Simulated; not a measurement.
# Ta₂N: an internal coordinate against the cell, part 2 of 4

Aim: map the energy of Ta2N (P-31m, No. 162; 9 atoms in the cell) over two coordinates, and find its wells, ridges and stiffness.

DFT PBE, scalar-relativistic, plane waves, PAW. The steps go on from the part before.

### Step 3. Relaxing cell and atoms

The input, input.yaml:

```yaml
crystal:
  lattice:
    - [5.2965720514, 0.0, 0.0]
    - [-2.6482860257, 4.5869659495, 0.0]
    - [0.0, 0.0, 4.9391825701]
  atoms:
    - { symbol: Ta, position: [0.66636167, 0.66636167, 0.75361826] }
    - { symbol: Ta, position: [0.0, 0.33363833, 0.75361826] }
    - { symbol: Ta, position: [0.33363833, 0.0, 0.75361826] }
    - { symbol: Ta, position: [0.33363833, 0.33363833, 0.24638174] }
    - { symbol: Ta, position: [0.0, 0.66636167, 0.24638174] }
    - { symbol: Ta, position: [0.66636167, 0.0, 0.24638174] }
    - { symbol: "N", position: [0.66666667, 0.33333333, 0.5] }
    - { symbol: "N", position: [0.33333333, 0.66666667, 0.5] }
    - { symbol: "N", position: [0.0, 0.0, 0.0] }
basis:
  ecutwfc: 520.0
kpoints:
  mp_grid: { grid: [9, 9, 8] }
hamiltonian:
  xc: pbe
  pseudopotentials: { kind: paw, paw: { folder: soft_1 } }
scf:
  occupations: { method: gaussian, width: 0.1 }
output:
  forces: true
  stress: true
  eigenvalues: true
relax:
  adjacent_minimum: "off"
  f_tol: 0.005
  max_steps: 80
  cell: { stress_tol: 0.05 }
```

Started as:

```console
> dft run input.yaml --threads 4 --pin off --max-ram 8192MiB --backend cpu --events-out ev --progress --plain --runs-dir out
```

The program printed:

```text
Warning: RAYON_NUM_THREADS=4 ignored (pool sized by the plan → 4); use --threads N
Engine: dft, x86_64-unknown-linux-gnu
Pseudopotentials: kind: paw
Pseudopotential: Ta, paw, valence charge 13, recommended cutoff 420 eV (normal), <dir>
Pseudopotential: N, paw, valence charge 5, recommended cutoff 420 eV (normal), <dir>
Functional definition: PBE
  parameter kappa = 0.804
  parameter beta = 0.06672455060314922
  exchange = pbe_x(kappa = kappa, mu = beta*pi^2/3)
  correlation = pbe_c(beta = beta)
Crystal: 9 atoms, lattice volume = 119.998 Å³
Basis set: ecut = 520 eV, 3199 PW (Γ), exchange–correlation on 80×80×80 points (8 copies of the dense FFT grid, shifted against one another)
Bands: 56, of which v1, the nominal top of the filled ones, is band 47 counted from 1 (46 counted from 0)
Symmetry: 12 space group operations
Space group: P-31m (ITA 162), of the structure as read, at distance tolerance 4.9e-5 Å
k-points: 81 of 648
Non-local potential: Ta, projectors of the file, l = 0: 3, l = 1: 2, l = 2: 2, l = 3: 1
Non-local potential: N, projectors of the file, l = 0: 2, l = 1: 2, l = 2: 1
PAW form: soft (Blöchl's): semilocal exchange-correlation on the pseudo side does not see the compensation charge
PAW one-centre angular grid: Ta, 590 points (default); XC on 64 Gauss nodes
PAW one-centre angular grid: N, 110 points (default); XC on 64 Gauss nodes
Initial density: superposition of atomic densities (chi_scale 0.1, normalization cell, long waves kept (reshape's long-wave potential 0.02 eV rms))
Initial wavefunctions: pseudopotential atomic-orbital guess
Functional: x = pbe(κ = 0.804, μ = 0.2195149727645171), c = pbe(β = 0.06672455060314922)
SCF iter   1: F=—  HF=-60760.493001 eV  |F-HF|=—  |Δ(HF+E_count)|=         —  Δρ=4.43e-2  dr2=3.36e0  ethr=3.10e-3  ⟨swp⟩=5.6  Hψ=17671  notcnv=0
preconditioner: auto → Kerker (q_TF=auto, 2.615 Å⁻¹)  [metal: Δε(μ)=0.008 eV  Ē_g=7.957 eV  σ=0.100 eV  W_gap=0.04  n_scr=28 (ndim 8)  ℏωp=22.7 eV  f_vac=0.000  D(μ)=2.71/eV (n_scr^D=20)]
SCF iter   2: F=—  HF=-60760.045339 eV  |F-HF|=—  |Δ(HF+E_count)|=   4.48e-1  Δρ=2.78e-2  dr2=1.37e0  ethr=3.10e-3  ⟨swp⟩=2.0  Hψ=5733  notcnv=0  defer=243
SCF iter   3: F=—  HF=-60759.703118 eV  |F-HF|=—  |Δ(HF+E_count)|=   3.42e-1  Δρ=7.27e-3  dr2=8.81e-2  ethr=1.48e-3  ⟨swp⟩=2.5  Hψ=7101  notcnv=0  defer=252
SCF iter   4: F=—  HF=-60759.681546 eV  |F-HF|=—  |Δ(HF+E_count)|=   2.16e-2  Δρ=2.18e-3  dr2=6.73e-3  ethr=9.47e-5  ⟨swp⟩=2.1  Hψ=7145  notcnv=0  defer=226
SCF iter   5: F=—  HF=-60759.679960 eV  |F-HF|=—  |Δ(HF+E_count)|=   1.59e-3  Δρ=4.52e-4  dr2=1.86e-4  ethr=7.24e-6  ⟨swp⟩=2.0  Hψ=5867  notcnv=0  defer=226
SCF iter   6: F=—  HF=-60759.679931 eV  |F-HF|=—  |Δ(HF+E_count)|=   2.91e-5  Δρ=1.51e-4  dr2=3.41e-5  ethr=2.00e-7  ⟨swp⟩=2.0  Hψ=6116  notcnv=0  defer=226
SCF iter   7: F=—  HF=-60759.679911 eV  |F-HF|=—  |Δ(HF+E_count)|=   2.04e-5  Δρ=5.59e-5  dr2=3.91e-6  ethr=3.67e-8  ⟨swp⟩=2.0  Hψ=6126  notcnv=0  defer=226
SCF iter   8: F=—  HF=-60759.679910 eV  |F-HF|=—  |Δ(HF+E_count)|=   9.08e-7  Δρ=1.05e-5  dr2=1.81e-7  ethr=4.21e-9  ⟨swp⟩=2.0  Hψ=6080  notcnv=0  defer=226
SCF iter   9: F=-60759.679910 eV  HF=-60759.679910 eV  |F-HF|=8.88e-10  |Δ(HF+E_count)|=   4.70e-8  Δρ=1.38e-6  dr2=2.43e-9  ethr=1.08e-10  ⟨swp⟩=12.3  Hψ=18170  notcnv=0
SCF 1 converged in 9 iterations: F = -60759.679910 eV  dr2 = 2.43e-9
relax step   1: F+E_penalty+E_count = -60759.67991011 eV  Δ(F+E_penalty+E_count) = +0.000e0 eV  max|allowed force component| = 6.471e-2 eV/Å  Δτ_max = 0.0000 Å  P = +2.833 GPa  Ω = 119.998 Å³  (9 SCF iters, dr2 threshold 1.00e-7 eV, accepted)
Crystal: 9 atoms, lattice volume = 122.686 Å³
Basis set: ecut = 520 eV, 3283 PW (Γ), exchange–correlation on 80×80×80 points (8 copies of the dense FFT grid, shifted against one another)
Initial density: handed on by an earlier stage of this run
Initial wavefunctions: those handed on with the density
iter 1 solved again at ethr=7.94e-5 eV; its pass at ethr=3.10e-3 eV (dr2=7.38e-2 eV) is discarded
SCF iter   1: F=—  HF=-60759.673477 eV  |F-HF|=—  |Δ(HF+E_count)|=         —  Δρ=4.32e-3  dr2=7.41e-2  ethr=7.94e-5  ⟨swp⟩=1.0  Hψ=21877  notcnv=0
preconditioner: auto → Kerker (q_TF=auto, 2.605 Å⁻¹)  [metal: Δε(μ)=0.013 eV  Ē_g=7.815 eV  σ=0.100 eV  W_gap=0.07  n_scr=28 (ndim 8)  ℏωp=22.5 eV  f_vac=0.000  D(μ)=2.75/eV (n_scr^D=20)]
SCF iter   2: F=—  HF=-60759.662993 eV  |F-HF|=—  |Δ(HF+E_count)|=   1.05e-2  Δρ=2.61e-3  dr2=3.15e-2  ethr=7.94e-5  ⟨swp⟩=1.0  Hψ=4536  notcnv=0
SCF iter   3: F=—  HF=-60759.655156 eV  |F-HF|=—  |Δ(HF+E_count)|=   7.84e-3  Δρ=1.08e-3  dr2=2.32e-3  ethr=3.39e-5  ⟨swp⟩=2.0  Hψ=5897  notcnv=0
SCF iter   4: F=—  HF=-60759.654611 eV  |F-HF|=—  |Δ(HF+E_count)|=   5.46e-4  Δρ=2.47e-4  dr2=6.91e-5  ethr=2.49e-6  ⟨swp⟩=2.0  Hψ=6342  notcnv=0
SCF iter   5: F=—  HF=-60759.654591 eV  |F-HF|=—  |Δ(HF+E_count)|=   1.98e-5  Δρ=5.87e-5  dr2=5.18e-6  ethr=7.43e-8  ⟨swp⟩=2.0  Hψ=5973  notcnv=0
SCF iter   6: F=—  HF=-60759.654590 eV  |F-HF|=—  |Δ(HF+E_count)|=   6.50e-7  Δρ=3.01e-5  dr2=1.13e-6  ethr=9.68e-10  ⟨swp⟩=8.1  Hψ=19100  notcnv=0
SCF iter   7: F=-60759.654590 eV  HF=-60759.654590 eV  |F-HF|=2.98e-8  |Δ(HF+E_count)|=   2.45e-7  Δρ=6.58e-6  dr2=5.36e-8  ethr=9.68e-10  ⟨swp⟩=4.2  Hψ=12481  notcnv=0
SCF 2 converged in 7 iterations: F = -60759.654590 eV  dr2 = 5.36e-8
relax step   2: F+E_penalty+E_count = -60759.65458992 eV  Δ(F+E_penalty+E_count) = +2.532e-2 eV  max|allowed force component| = 3.419e-1 eV/Å  Δτ_max = 0.0246 Å  P = -3.060 GPa  Ω = 122.686 Å³  energy of the carried Pulay correction = -1.916e-4 eV  (7 SCF iters, dr2 threshold 9.00e-7 eV, rejected (line search))
Crystal: 9 atoms, lattice volume = 121.184 Å³
Basis set: ecut = 520 eV, 3223 PW (Γ), exchange–correlation on 80×80×80 points (8 copies of the dense FFT grid, shifted against one another)
iter 1 solved again at ethr=4.07e-5 eV; its pass at ethr=3.10e-3 eV (dr2=3.78e-2 eV) is discarded
SCF iter   1: F=—  HF=-60759.701297 eV  |F-HF|=—  |Δ(HF+E_count)|=         —  Δρ=3.07e-3  dr2=3.83e-2  ethr=4.07e-5  ⟨swp⟩=1.1  Hψ=20981  notcnv=0
preconditioner: auto → Kerker (q_TF=auto, 2.611 Å⁻¹)  [metal: Δε(μ)=0.025 eV  Ē_g=7.869 eV  σ=0.100 eV  W_gap=0.14  n_scr=28 (ndim 8)  ℏωp=22.6 eV  f_vac=0.000  D(μ)=2.67/eV (n_scr^D=20)]
SCF iter   2: F=—  HF=-60759.695907 eV  |F-HF|=—  |Δ(HF+E_count)|=   5.39e-3  Δρ=1.90e-3  dr2=1.64e-2  ethr=4.07e-5  ⟨swp⟩=1.0  Hψ=4536  notcnv=0
SCF iter   3: F=—  HF=-60759.691713 eV  |F-HF|=—  |Δ(HF+E_count)|=   4.19e-3  Δρ=6.75e-4  dr2=9.23e-4  ethr=1.77e-5  ⟨swp⟩=2.0  Hψ=5641  notcnv=0
SCF iter   4: F=—  HF=-60759.691501 eV  |F-HF|=—  |Δ(HF+E_count)|=   2.13e-4  Δρ=1.80e-4  dr2=3.47e-5  ethr=9.92e-7  ⟨swp⟩=2.0  Hψ=6347  notcnv=0
SCF iter   5: F=—  HF=-60759.691482 eV  |F-HF|=—  |Δ(HF+E_count)|=   1.88e-5  Δρ=3.45e-5  dr2=1.85e-6  ethr=3.74e-8  ⟨swp⟩=2.0  Hψ=5736  notcnv=0
SCF iter   6: F=—  HF=-60759.691484 eV  |F-HF|=—  |Δ(HF+E_count)|=   2.18e-6  Δρ=1.24e-5  dr2=1.92e-7  ethr=1.99e-9  ⟨swp⟩=2.0  Hψ=6371  notcnv=0
SCF iter   7: F=—  HF=-60759.691484 eV  |F-HF|=—  |Δ(HF+E_count)|=   3.07e-8  Δρ=6.13e-6  dr2=4.78e-8  ethr=2.06e-10  ⟨swp⟩=2.0  Hψ=6365  notcnv=0
SCF iter   8: F=—  HF=-60759.691484 eV  |F-HF|=—  |Δ(HF+E_count)|=   9.87e-9  Δρ=8.99e-7  dr2=1.43e-9  ethr=5.14e-11  ⟨swp⟩=2.0  Hψ=6244  notcnv=0
SCF iter   9: F=-60759.691484 eV  HF=-60759.691484 eV  |F-HF|=3.64e-11  |Δ(HF+E_count)|=  1.53e-10  Δρ=1.24e-7  dr2=5.37e-11  ethr=1.00e-12  ⟨swp⟩=4.2  Hψ=19184  notcnv=0
the search or the solves at the SCF's close seem to have found levels that the self-consistency loop had missed (the run counts 1). By its estimate they hold under 1e-12 electrons; where the run keeps them, the occupations were computed again with them
SCF 3 converged in 9 iterations: F = -60759.691484 eV  dr2 = 5.37e-11
relax step   3: F+E_penalty+E_count = -60759.69148395 eV  Δ(F+E_penalty+E_count) = -1.157e-2 eV  max|allowed force component| = 2.644e-2 eV/Å  Δτ_max = 0.0062 Å  P = +0.052 GPa  Ω = 121.184 Å³  energy of the carried Pulay correction = -8.500e-5 eV  (9 SCF iters, accepted)
Crystal: 9 atoms, lattice volume = 121.214 Å³
iter 1 solved again at ethr=5.48e-7 eV; its pass at ethr=3.10e-3 eV (dr2=5.10e-4 eV) is discarded
SCF iter   1: F=—  HF=-60759.691531 eV  |F-HF|=—  |Δ(HF+E_count)|=         —  Δρ=4.09e-4  dr2=4.80e-4  ethr=5.48e-7  ⟨swp⟩=1.3  Hψ=16716  notcnv=0
preconditioner: auto → Kerker (q_TF=auto, 2.610 Å⁻¹)  [metal: Δε(μ)=0.031 eV  Ē_g=7.867 eV  σ=0.100 eV  W_gap=0.17  n_scr=28 (ndim 8)  ℏωp=22.6 eV  f_vac=0.000  D(μ)=2.69/eV (n_scr^D=20)]
SCF iter   2: F=—  HF=-60759.691461 eV  |F-HF|=—  |Δ(HF+E_count)|=   7.06e-5  Δρ=1.72e-4  dr2=1.26e-4  ethr=5.16e-7  ⟨swp⟩=2.0  Hψ=5138  notcnv=0
SCF iter   3: F=—  HF=-60759.691431 eV  |F-HF|=—  |Δ(HF+E_count)|=   2.98e-5  Δρ=7.19e-5  dr2=2.82e-5  ethr=1.36e-7  ⟨swp⟩=2.0  Hψ=5235  notcnv=0
SCF iter   4: F=—  HF=-60759.691419 eV  |F-HF|=—  |Δ(HF+E_count)|=   1.23e-5  Δρ=1.90e-5  dr2=2.28e-7  ethr=3.04e-8  ⟨swp⟩=2.0  Hψ=6053  notcnv=0
SCF iter   5: F=—  HF=-60759.691419 eV  |F-HF|=—  |Δ(HF+E_count)|=   1.98e-8  Δρ=6.45e-6  dr2=4.85e-8  ethr=4.70e-11  ⟨swp⟩=6.9  Hψ=19632  notcnv=0
SCF iter   6: F=-60759.691419 eV  HF=-60759.691419 eV  |F-HF|=1.71e-9  |Δ(HF+E_count)|=   9.48e-9  Δρ=1.51e-6  dr2=3.13e-9  ethr=4.70e-11  ⟨swp⟩=4.0  Hψ=12162  notcnv=0
SCF 4 converged in 6 iterations: F = -60759.691419 eV  dr2 = 3.13e-9
relax step   4: F+E_penalty+E_count = -60759.69141853 eV  Δ(F+E_penalty+E_count) = +6.541e-5 eV  max|allowed force component| = 3.256e-2 eV/Å  Δτ_max = 0.0018 Å  P = -0.040 GPa  Ω = 121.214 Å³  energy of the carried Pulay correction = -8.717e-5 eV  (6 SCF iters, dr2 threshold 4.37e-8 eV, rejected (line search))
Crystal: 9 atoms, lattice volume = 121.195 Å³
iter 1 solved again at ethr=2.17e-7 eV; its pass at ethr=3.10e-3 eV (dr2=2.02e-4 eV) is discarded
SCF iter   1: F=—  HF=-60759.691620 eV  |F-HF|=—  |Δ(HF+E_count)|=         —  Δρ=2.88e-4  dr2=1.88e-4  ethr=2.17e-7  ⟨swp⟩=1.3  Hψ=16697  notcnv=0
preconditioner: auto → Kerker (q_TF=auto, 2.611 Å⁻¹)  [metal: Δε(μ)=0.027 eV  Ē_g=7.871 eV  σ=0.100 eV  W_gap=0.15  n_scr=28 (ndim 8)  ℏωp=22.6 eV  f_vac=0.000  D(μ)=2.68/eV (n_scr^D=20)]
SCF iter   2: F=—  HF=-60759.691595 eV  |F-HF|=—  |Δ(HF+E_count)|=   2.50e-5  Δρ=1.07e-4  dr2=3.66e-5  ethr=2.02e-7  ⟨swp⟩=2.0  Hψ=5542  notcnv=0
SCF iter   3: F=—  HF=-60759.691569 eV  |F-HF|=—  |Δ(HF+E_count)|=   2.59e-5  Δρ=4.69e-5  dr2=9.21e-6  ethr=3.94e-8  ⟨swp⟩=1.9  Hψ=4876  notcnv=0
SCF iter   4: F=—  HF=-60759.691569 eV  |F-HF|=—  |Δ(HF+E_count)|=   5.19e-7  Δρ=1.21e-5  dr2=1.41e-7  ethr=9.90e-9  ⟨swp⟩=2.0  Hψ=6076  notcnv=0
SCF iter   5: F=—  HF=-60759.691571 eV  |F-HF|=—  |Δ(HF+E_count)|=   2.08e-6  Δρ=6.07e-6  dr2=3.87e-8  ethr=1.52e-10  ⟨swp⟩=2.0  Hψ=6377  notcnv=0
SCF iter   6: F=—  HF=-60759.691571 eV  |F-HF|=—  |Δ(HF+E_count)|=   7.95e-9  Δρ=9.70e-7  dr2=1.23e-9  ethr=4.16e-11  ⟨swp⟩=2.0  Hψ=6292  notcnv=0
SCF iter   7: F=—  HF=-60759.691571 eV  |F-HF|=—  |Δ(HF+E_count)|=  1.16e-10  Δρ=2.16e-7  dr2=1.02e-10  ethr=1.32e-12  ⟨swp⟩=2.0  Hψ=6328  notcnv=0
SCF iter   8: F=-60759.691571 eV  HF=-60759.691571 eV  |F-HF|=0.00e0  |Δ(HF+E_count)|=  2.91e-11  Δρ=2.69e-8  dr2=1.32e-12  ethr=1.00e-12  ⟨swp⟩=4.0  Hψ=13655  notcnv=0
SCF 5 converged in 8 iterations: F = -60759.691571 eV  dr2 = 1.32e-12
relax step   5: F+E_penalty+E_count = -60759.69157101 eV  Δ(F+E_penalty+E_count) = -8.706e-5 eV  max|allowed force component| = 4.630e-3 eV/Å  Δτ_max = 0.0009 Å  P = +0.011 GPa  Ω = 121.195 Å³  energy of the carried Pulay correction = -8.584e-5 eV  (8 SCF iters, accepted)
Initial wavefunctions: pseudopotential atomic-orbital guess (no wavefunctions were taken with the density)
iter 1 solved again at ethr=3.92e-8 eV; its pass at ethr=3.10e-3 eV (dr2=3.65e-5 eV) is discarded
SCF iter   1: F=—  HF=-60759.691562 eV  |F-HF|=—  |Δ(HF+E_count)|=         —  Δρ=1.82e-4  dr2=6.72e-7  ethr=3.92e-8  ⟨swp⟩=3.9  Hψ=31056  notcnv=0
preconditioner: auto → Kerker (q_TF=auto, 2.611 Å⁻¹)  [metal: Δε(μ)=0.028 eV  Ē_g=7.870 eV  σ=0.100 eV  W_gap=0.15  n_scr=28 (ndim 8)  ℏωp=22.6 eV  f_vac=0.000  D(μ)=2.68/eV (n_scr^D=20)]
SCF iter   2: F=—  HF=-60759.691628 eV  |F-HF|=—  |Δ(HF+E_count)|=   6.63e-5  Δρ=9.22e-5  dr2=1.72e-7  ethr=7.22e-10  ⟨swp⟩=1.6  Hψ=4716  notcnv=0
SCF iter   3: F=-60759.691654 eV  HF=-60759.691654 eV  |F-HF|=2.91e-11  |Δ(HF+E_count)|=   2.60e-5  Δρ=3.16e-7  dr2=6.10e-11  ethr=1.00e-12  ⟨swp⟩=8.0  Hψ=21685  notcnv=0
SCF 6 converged in 3 iterations: F = -60759.691654 eV  dr2 = 6.10e-11
relax step   6: F+E_penalty+E_count = -60759.69165412 eV  Δ(F+E_penalty+E_count) = -8.311e-5 eV  max|allowed force component| = 4.625e-3 eV/Å  Δτ_max = 0.0000 Å  P = +0.010 GPa  Ω = 121.195 Å³  stress off target by 2.57e-2 GPa  SCF on the basis re-selected at this cell (its energy is not comparable with the rows above)  (3 SCF iters)
basis re-selected at this cell: Δ(F+E_penalty+E_count) = -8.311e-5 eV, ΔP = -0.001 GPa vs the last step (what re-selecting the basis moved, of the pressure what is left beyond the Pulay correction that the steps carried, after the strain that the cell walked since its last selection, with what the two solves' SCF thresholds leave and, on support functions, any second-order correction that the steps lacked; it is no measure of the basis error at this ecutwfc). This SCF's stress stands 2.57e-2 GPa from its target on what of the cell is left free (relax.cell.stress_tol is 5.00e-2 GPa) and its largest allowed force component is 4.63e-3 eV/Å (relax.f_tol is 5.00e-3 eV/Å): within both
SCF converged after 3 iterations
Free energy (F): -60759.691654 eV
Harris-Foulkes:  -60759.691654 eV  (|F-HF|=2.91e-11)
Internal energy: -60759.678236 eV  (E = F + TS)
E sigma→0 (E₀):  -60759.684945 eV
Entropy (-TS):   -0.013419 eV (-1.491 meV/atom)
Fermi energy:    19.545491 eV
--- Per-component energies (eV) ---
  E_band       = -532.410316
  E_kinetic    = 2746.828041
  E_local      = -3638.932988  (includes V_loc(G=0)·N_el)
  E_nonlocal   = 38.707354
  E_hartree    = 1315.781715
  E_xc         = -2107.801499
  E_vxc        = -1630.862398  (∫ρ·V_xc dr)
  E_paw        = -50212.593732  (= ΣΔE_a)
  E_vpaw       = -679.713828  (= ΣTr[D̂ρ^β])
  E_aug_tail   = 0.000112  (compensation charges beyond the density's cutoff)
  E_ewald      = -8901.667239
  E_smearing   = -0.013419  (= −TS)
  E_closure    = -0.000000  (closes the sum)
  Σ components = -60759.691654   (vs F -60759.691654, Δ=0.00e0)
--- Forces (eV/Å), atoms counted from 1 ---
  atom   1  Ta    -0.00054426    -0.00094269     0.00462520
  atom   2  Ta    -0.00054426     0.00094269     0.00462520
  atom   3  Ta     0.00108852     0.00000000     0.00462520
  atom   4  Ta     0.00054426     0.00094269    -0.00462520
  atom   5  Ta     0.00054426    -0.00094269    -0.00462520
  atom   6  Ta    -0.00108852     0.00000000    -0.00462520
  atom   7  N      0.00000000    -0.00000000     0.00000000
  atom   8  N      0.00000000     0.00000000     0.00000000
  atom   9  N      0.00000000     0.00000000     0.00000000
  max |Σ_I F_I| component: 6.94e-18 eV/Å
--- Stress (GPa, compression-positive) ---
        0.002676       0.000000      -0.000000
        0.000000       0.002676       0.000000
       -0.000000       0.000000       0.025749
  P = ⅓ Tr σ = 0.0104 GPa (0.104 kbar)
--- Band table (eV; the first three rows and the last of 81) ---
  k-point 0: bands = ["-48.8991", "-48.8279", "-48.8153", "-48.8153", "-48.8148", "-48.8148", "-16.1328", "-15.7635", "-15.6107", "-15.6107", "-15.5925", "-15.5925", "-15.5462", "-15.4721", "-15.4376", "-15.3490", "-15.3490", "-15.3283", "-15.3283", "-15.0792", "-15.0792", "-14.9823", "-14.9823", "-14.9355", "1.8105", "3.2017", "3.7660", "11.0535", "12.3800", "12.3800", "12.6465", "12.6465", "13.2836", "13.2836", "13.4085", "13.5667", "13.6976", "16.4283", "16.8986", "16.8986", "17.5812", "17.5812", "17.8845", "18.7615", "19.0721", "19.0721", "19.1648", "19.4519", "19.4519", "20.2510", "20.2510", "21.2267", "21.2267", "22.4014", "22.4415", "23.0298"]
  k-point 1: bands = ["-48.8964", "-48.8306", "-48.8155", "-48.8155", "-48.8146", "-48.8146", "-16.1036", "-15.7519", "-15.6979", "-15.6979", "-15.5313", "-15.5306", "-15.5306", "-15.4902", "-15.4500", "-15.3900", "-15.3900", "-15.2672", "-15.2672", "-15.0716", "-15.0716", "-14.9819", "-14.9819", "-14.9678", "1.8855", "3.2073", "3.6935", "11.1001", "11.9623", "11.9623", "13.0094", "13.0094", "13.1767", "13.3215", "13.3215", "13.3882", "14.1879", "16.5145", "16.9756", "16.9756", "17.5733", "17.5733", "17.8318", "18.6347", "18.8378", "18.8378", "19.1442", "19.6526", "19.6526", "20.4700", "20.4700", "21.1592", "21.1592", "22.0325", "22.4498", "22.9433"]
  k-point 2: bands = ["-48.8887", "-48.8383", "-48.8158", "-48.8158", "-48.8143", "-48.8143", "-16.0213", "-15.7821", "-15.7821", "-15.7190", "-15.5509", "-15.5461", "-15.5461", "-15.4848", "-15.4801", "-15.3594", "-15.3594", "-15.2119", "-15.2119", "-15.0559", "-15.0549", "-15.0549", "-14.9775", "-14.9775", "2.0978", "3.2207", "3.4872", "11.2288", "11.5295", "11.5295", "12.7993", "13.0424", "13.0424", "13.3405", "13.6845", "13.6845", "14.8681", "16.7451", "17.1401", "17.1401", "17.5962", "17.5962", "17.7098", "18.3023", "18.5127", "18.5127", "18.9464", "19.9496", "19.9496", "20.9262", "20.9262", "21.1461", "21.1461", "21.2993", "22.5261", "22.5261"]
  k-point 80: bands = ["-48.8503", "-48.8501", "-48.8501", "-48.8128", "-48.8120", "-48.8120", "-15.8881", "-15.8881", "-15.8270", "-15.6271", "-15.5402", "-15.5402", "-15.5200", "-15.5200", "-15.4838", "-15.3179", "-15.2611", "-15.2611", "-15.2031", "-15.2031", "-15.1359", "-15.0177", "-14.9751", "-14.9751", "2.9375", "2.9375", "2.9590", "11.1927", "11.4519", "11.4519", "12.9036", "12.9036", "13.4111", "13.6533", "13.8071", "13.8071", "15.4332", "15.7919", "15.7919", "16.1720", "16.6636", "16.6636", "17.7434", "17.7434", "18.0367", "19.6145", "19.6145", "20.2576", "21.2183", "21.6210", "21.6210", "22.0487", "22.0487", "22.1394", "22.8921", "22.8921"]
--- Relaxed structure (5 steps of the walk, 3 accepted, 1 SCFs on fresh bases) ---
  F+E_penalty+E_count = -60759.69165412 eV   max|allowed force component| = 4.625e-3 eV/Å   (the final SCF, on the basis selected at the relaxed cell)
  cell:  # Å, volume = 121.1954 Å³
    - [5.31407267465854, -5.170313597964346e-35, -4.136250878371477e-34]
    - [-2.65703633732927, 4.602121933811014, 3.2621582182175374e-34]
    - [-4.500013918439021e-34, 0.0, 4.955648943725652]
  atoms:
    - { symbol: Ta, position: [0.6670723593494905, 0.6670723593494904, 0.7528547364387106] }
    - { symbol: Ta, position: [2.7755575615628914e-17, 0.3329276406505094, 0.7528547364387106] }
    - { symbol: Ta, position: [0.33292764065050934, 1.050514953722267e-20, 0.7528547364387106] }
    - { symbol: Ta, position: [0.3329276406505094, 0.3329276406505094, 0.2471452635612893] }
    - { symbol: Ta, position: [-5.551115123125783e-17, 0.6670723593494904, 0.2471452635612893] }
    - { symbol: Ta, position: [0.6670723593494905, 1.050514953722262e-20, 0.2471452635612893] }
    - { symbol: N, position: [0.6666666666666664, 0.3333333333333332, 0.49999999999999994] }
    - { symbol: N, position: [0.3333333333333332, 0.6666666666666664, 0.49999999999999994] }
    - { symbol: N, position: [2.3448027508189623e-20, 1.0505149537222647e-20, 1.463402978256452e-20] }
```

It took 51 s on 4 threads of AMD EPYC 7B13 (Zen 3), shared host; peak memory 0.95 GiB.

Step by step:

```
step  energy from step 1 (eV/cell)  largest force component (eV/Å)  pressure (GPa)  volume (Å³)
   1                        0.0000                          0.0647            2.83       120.00
   2                        0.0253                          0.3419           -3.06       122.69
   3                       -0.0116                          0.0264            0.05       121.18
   4                       -0.0115                          0.0326           -0.04       121.21
   5                       -0.0117                          0.0046            0.01       121.20
   6                       -0.0117                          0.0046            0.01       121.20
```

Step 1 is the start. Step 6 repeats the geometry before it on a plane-wave basis chosen anew for that cell, so its energy need not be comparable with the rows above. Steps 2, 4 were tried and not accepted.

|  | before | after | change |
| --- | --- | --- | --- |
| a (Å) | 5.297 | 5.314 | +0.3 % |
| b (Å) | 5.297 | 5.314 | +0.3 % |
| c (Å) | 4.939 | 4.956 | +0.3 % |
| volume (Å³/atom) | 13.33 | 13.47 | +1.0 % |
| shortest distance (Å) | 2.146 | 2.152 | +0.3 % |
| space group (0.01 Å) | P-31m | P-31m | same |

The run keeps the 12 symmetry operations of the start, so it could not have lowered the symmetry.

[end of part 2 of 4]
